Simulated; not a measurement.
# MnS (F-43m): scan of the Hubbard U

Aim: a scan of the Hubbard U, for MnS (F-43m), run from a script.

All numbers are computed with an electronic-structure code, driven from Python. Level of theory: DFT r2SCAN+U, plane waves, PAW.

### Step 1. Starting point

It takes space group F-43m (No. 216, cubic). Conventional cell: a = 5.600 Å, b = 5.600 Å, c = 5.600 Å, α = 90.00°, β = 90.00°, γ = 90.00°. Mn (site symmetry -43m) is surrounded by 4 S at 2.42 Å. Around S (site symmetry -43m) lie 4 Mn at 2.42 Å.

The script holds or builds the structure itself.

### Step 2. The code

Input file plus_u_mns.py:

```python
"""DFT+U scan for MnS."""

import dft
import numpy as np


def count_gap(report):
    # lowest empty less highest filled band, counting bands; zero where they overlap
    return max(report.get("gap_by_band_count_ev") or 0.0, 0.0)


def main() -> None:
    vectors = np.array([
        [0.0, 2.8, 2.8],
        [2.8, 0.0, 2.8],
        [2.8, 2.8, 0.0],
    ])
    crystal = (
        dft.Lattice.of(vectors)
        .atom("Mn", (0.0, 0.0, 0.0))
        .atom("S", (0.25, 0.25, 0.25))
        .moments(Mn=4)
    )

    setup = (
        crystal.calculation()
        .spin(dft.SpinTreatment.COLLINEAR)
        .functional("r2SCAN")
        .kpoints(7)
        .occupations(dft.OccupationsMethod.COLD)
        .band_table()
    )
    rows = []
    for u in [2.0, 4.0, 6.0, 8.0]:
        data = setup.hubbard("Mn", "d", u_eff=u).run(threads=1, pin="off").report
        shell = data["hubbard"]["n_scf"]
        rows.append((u, count_gap(data), sum(shell) / len(shell), max(abs(m) for m in data["site_moments_mub"]), data["n_iterations"]))
    print("      U_eff eV  gap by band count eV  Mn d occupation (projector)  largest moment muB      iterations")
    for row in rows:
        print(f"{str(row[0]):>14s}  {row[1]:20.3f}  {row[2]:27.4f}  {row[3]:18.3f}  {row[4]:14d}")
    print("eigenvalues of the first occupation matrix at the last U, by spin:")
    for channel in data["hubbard"]["n_eig"][0]:
        print("  ", " ".join(f"{n:.3f}" for n in channel))


if __name__ == "__main__":
    main()
```

### Step 3. The calls as engine input

The package turns the script's settings into the engine's input (first run):

```yaml
crystal:
  lattice:
    - [0.0, 2.8, 2.8]
    - [2.8, 0.0, 2.8]
    - [2.8, 2.8, 0.0]
  atoms:
    - { symbol: Mn, position: [0.0, 0.0, 0.0] }
    - { symbol: S, position: [0.25, 0.25, 0.25] }
kpoints:
  mp_grid:
    grid: [7, 7, 7]
hamiltonian:
  xc: r2scan
  hubbard:
    - { species: Mn, l: d, u_eff: 2.0 }
magnetization:
  spin_polarized: true
  per_species:
    Mn: 4.0
scf:
  occupations:
    method: cold
output:
  eigenvalues: true
```

### Step 4. Running it

The run is started by

```
$ python plus_u_mns.py
```

Standard output:

```text
DeckWarning: basis.ecutwfc = 500 eV, auto-derived from the records' recommended cutoffs: set by Mn (their level for a meta-GGA)
      U_eff eV  gap by band count eV  Mn d occupation (projector)  largest moment muB      iterations
           2.0                 1.448                       5.2454               4.367              12
           4.0                 1.758                       5.2019               4.417              12
           6.0                 1.907                       5.1663               4.456              12
           8.0                 2.013                       5.1377               4.485              12
eigenvalues of the first occupation matrix at the last U, by spin:
   0.996 0.996 0.996 0.998 0.998
   0.014 0.014 0.042 0.042 0.042
```

(Warnings from the package without file and line.)

Run time: 49 s. Hardware: 1 thread of Arm Neoverse V1, shared host; peak memory 0.5 GiB.

### Step 5. Inputs of later runs

The engine's inputs for the other runs:

Run 2, against run 1:

```diff
@@ -15 +15 @@
-    - { species: Mn, l: d, u_eff: 2.0 }
+    - { species: Mn, l: d, u_eff: 4.0 }
```

Run 3, against run 1:

```diff
@@ -15 +15 @@
-    - { species: Mn, l: d, u_eff: 2.0 }
+    - { species: Mn, l: d, u_eff: 6.0 }
```

Run 4, against run 1:

```diff
@@ -15 +15 @@
-    - { species: Mn, l: d, u_eff: 2.0 }
+    - { species: Mn, l: d, u_eff: 8.0 }
```

### Step 6. The runs side by side

The 4 runs, in the order started:

```csv
run,U (eV),energy (eV/atom),gap on the mesh (eV),moment (μB/cell),SCF cycles,CPU time (s)
1,2.0,-2405.7705,1.45,5.00,12,12
2,4.0,-2405.6396,1.76,5.00,12,12
3,6.0,-2405.5305,1.91,5.00,12,12
4,8.0,-2405.4390,2.01,5.00,12,12
```

Totals hang on method, basis and potentials, so only like runs compare.

### Step 7. Outcome

| quantity | value |
| --- | --- |
| runs compared | 4 |
| gap on the mesh | 1.45 (U = 2.0) to 2.01 eV (U = 8.0) |

In words: From U = 2 to 8 eV the gap on the mesh goes from 1.45 eV to 2.01 eV and the largest site moment goes from 4.37 to 4.49 μB. Along an axis with an odd division the mesh misses the point at one half; a gap read on a finite mesh is an upper bound on this functional's gap. With one magnetic atom the cell can hold only ferromagnetic order. An opening on this mesh may only mean that it misses a point where bands touch. Gaps and levels are Kohn-Sham values on a finite set of k-points. Shell occupations and the effect of U depend on the projectors; a run with no .spin step is spin-unpolarised, and each U may end in a state that isn't the lowest.
